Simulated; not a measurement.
**GeHSe (doublet): from a generated start to a stationary point**

Aim: relax a generated start of GeHSe (doublet) and see which bonds hold.

Program: an electronic-structure code, Gaussian basis. Level of theory: UKS PBE0/def2-TZVP. These are calculated values, not measurements.

## 1. Where the work starts

3 atoms, charge 0, spin multiplicity 2.

Atoms are counted from 1 here; the program's logs count them from 0.

Bond lengths: Ge1–Se2 2.301 Å, Se2–H3 1.472 Å. Angles: Ge1–Se2–H3 106.5°.

The start was built by rule and, where that kept it together, relaxed with GFN2-xTB. Sticks and bond lists go by distance. No spin-orbit coupling is included. 

## 2. Relaxation

Contents of in.yaml:

```yaml
crystal:
  periodic: [false, false, false]
  atoms:
    - {symbol: Ge, position_ang: [-1.715877, -0.280026, -0.001821]}
    - {symbol: Se, position_ang: [0.570760, -0.537874, 0.002679]}
    - {symbol: H, position_ang: [1.145117, 0.817899, -0.000859]}
basis:
  gaussian: {orbitals: def2-TZVP}
magnetization: {spin_polarized: true, initial_magnetization: 1}
hamiltonian: {xc: pbe0}
relax: {f_tol: 0.004, max_steps: 80}
```

Run with:

```
$ dft run in.yaml --threads 1 --pin off --events-out ev --progress --plain --max-ram 2176MiB
```

The program printed:

```text
Functional definition: PBE0
  name "PBE0"
  cite "Adamo & Barone, J. Chem. Phys. 110, 6158 (1999) doi:10.1063/1.478522"
  cite "Perdew, Burke & Ernzerhof, Phys. Rev. Lett. 77, 3865 (1996) doi:10.1103/PhysRevLett.77.3865"
  parent pbe
  parameter a = 0.25
  parameter kappa = 0.804
  parameter beta = 0.06672455060314922
  exchange = (1 - a)*pbe_x(kappa = kappa, mu = beta*pi^2/3) + a*exact_x
  correlation = pbe_c(beta = beta)
732 factors; integrals over basis functions are off by at most 2.5e-4 eV
mean field evaluation 1: about -121868.3043 eV, gradient 1.1e1 eV
mean field evaluation 2: about -121867.3950 eV, gradient 1.7e1 eV
mean field evaluation 4: about -121868.9415 eV, gradient 4.6e-1 eV
mean field evaluation 8: about -121868.9681 eV, gradient 7.0e-2 eV
mean field evaluation 16: about -121868.9681 eV, gradient 1.7e-4 eV
mean field -121868.96814939 eV, -4478.6019737364 hartree, gradient 2.0e-5 eV, S^2 0.756410; 1 other end points of the search recorded, 0 dependent functions left out
the calculation of the forces begins
reference -121868.96817062 eV, -4478.6019745166 hartree; 34, 33 occupied and 68, 69 virtual orbitals, 732 factors
relax step   1: F+E_penalty+E_count = -121868.96814939 eV  Δ(F+E_penalty+E_count) = +0.000e0 eV  max|allowed force component| = 4.265e-1 eV/Å  Δτ_max = 0.0000 Å  (47 SCF iters, accepted)
these checks for a lower state are left out or cut short: starts, cluster_reference, orbital_swaps, neighbouring_geometries, increment
732 factors; integrals over basis functions are off by at most 2.4e-4 eV
mean field evaluation 32: about -121868.9947 eV, gradient 1.2e-3 eV
mean field -121868.99465331 eV, -4478.6029477376 hartree, gradient 2.2e-5 eV, S^2 0.756393; 0 other end points of the search recorded, 0 dependent functions left out
the calculation of the forces begins
reference -121868.99467448 eV, -4478.6029485158 hartree; 34, 33 occupied and 68, 69 virtual orbitals, 732 factors
relax step   2: F+E_penalty+E_count = -121868.99465331 eV  Δ(F+E_penalty+E_count) = -2.650e-2 eV  max|allowed force component| = 2.308e-1 eV/Å  Δτ_max = 0.0947 Å  (39 SCF iters, accepted)
these checks for a lower state are left out or cut short: starts, cluster_reference, orbital_swaps, neighbouring_geometries, increment
732 factors; integrals over basis functions are off by at most 2.4e-4 eV
mean field -121868.99659537 eV, -4478.6030191071 hartree, gradient 1.7e-5 eV, S^2 0.756417; 0 other end points of the search recorded, 0 dependent functions left out
the calculation of the forces begins
reference -121868.99661656 eV, -4478.6030198860 hartree; 34, 33 occupied and 68, 69 virtual orbitals, 732 factors
relax step   3: F+E_penalty+E_count = -121868.99659537 eV  Δ(F+E_penalty+E_count) = -1.942e-3 eV  max|allowed force component| = 5.740e-2 eV/Å  Δτ_max = 0.0179 Å  (43 SCF iters, accepted)
these checks for a lower state are left out or cut short: starts, cluster_reference, orbital_swaps, neighbouring_geometries, increment
732 factors; integrals over basis functions are off by at most 2.4e-4 eV
mean field -121868.99683844 eV, -4478.6030280398 hartree, gradient 2.3e-5 eV, S^2 0.756388; 0 other end points of the search recorded, 0 dependent functions left out
the calculation of the forces begins
reference -121868.99685962 eV, -4478.6030288180 hartree; 34, 33 occupied and 68, 69 virtual orbitals, 732 factors
relax step   4: F+E_penalty+E_count = -121868.99683844 eV  Δ(F+E_penalty+E_count) = -2.431e-4 eV  max|allowed force component| = 2.161e-2 eV/Å  Δτ_max = 0.0077 Å  (35 SCF iters, accepted)
these checks for a lower state are left out or cut short: starts, cluster_reference, orbital_swaps, neighbouring_geometries, increment
732 factors; integrals over basis functions are off by at most 2.4e-4 eV
mean field -121868.99685977 eV, -4478.6030288236 hartree, gradient 1.4e-5 eV, S^2 0.756393; 0 other end points of the search recorded, 0 dependent functions left out
the calculation of the forces begins
reference -121868.99688095 eV, -4478.6030296019 hartree; 34, 33 occupied and 68, 69 virtual orbitals, 732 factors
relax step   5: F+E_penalty+E_count = -121868.99685977 eV  Δ(F+E_penalty+E_count) = -2.133e-5 eV  max|allowed force component| = 2.387e-4 eV/Å  Δτ_max = 0.0015 Å  (35 SCF iters, accepted)
732 factors; integrals over basis functions are off by at most 2.4e-4 eV
mean field evaluation 64: about -121868.9696 eV, gradient 4.6e-1 eV
mean field -121868.99685977 eV, -4478.6030288236 hartree, gradient 1.4e-5 eV, S^2 0.756393; 2 other end points of the search recorded, 0 dependent functions left out
the calculation of the forces begins
reference -121868.99688095 eV, -4478.6030296019 hartree; 34, 33 occupied and 68, 69 virtual orbitals, 732 factors
Total energy: -121868.99688095 eV, -4478.6030296019 hartree
Atom 0 at    -1.684511    -0.232138    -0.001928 Å, force    -0.000155     0.000031    -0.000000 eV/Å
Atom 1 at     0.624077    -0.589024     0.002932 Å, force     0.000239     0.000208    -0.000000 eV/Å
Atom 2 at     1.060435     0.821161    -0.001005 Å, force    -0.000084    -0.000239     0.000001 eV/Å
Dipole moment:    -0.070613     0.149220    -0.000603 e Å
```

It took 31 s on 1 thread of Arm Neoverse V2, shared host; peak memory 0.25 GiB.

Relaxation path:

```csv
step,energy from step 1 (eV),largest force component (eV/Å)
1,0.0000,0.4265
2,-0.0265,0.2308
3,-0.0284,0.0574
4,-0.0287,0.0216
5,-0.0287,0.0002
```

Distances of close pairs at the start and the end, largest changes first:

```csv
bond,before (Å),after (Å),change (Å)
Ge1–Se2,2.301,2.336,+0.035
Se2–H3,1.472,1.476,+0.004
```

Mulliken charges at the end point, from the report:

```csv
atom,value (e)
Ge1,0.14
Se2,-0.28
H3,0.14
```

At the end: Bond lengths: Ge1–Se2 2.336 Å, Se2–H3 1.476 Å. Angles: Ge1–Se2–H3 98.4°.

## 3. Outcome

| quantity | value |
| --- | --- |
| steps | 5 |
| energy gained | 0.029 eV |
| shift from the start (rms) | 0.073 Å |
| total energy | -121868.9969 eV |
| dipole moment | 0.79 D |
| ⟨S²⟩ | 0.756 |

The bonds of the start are those of the end. Ge1–Se2 went from 2.301 to 2.336 Å. No vibrations were run, so this is a stationary point, not a proven minimum, and this spin need not be the ground state's.
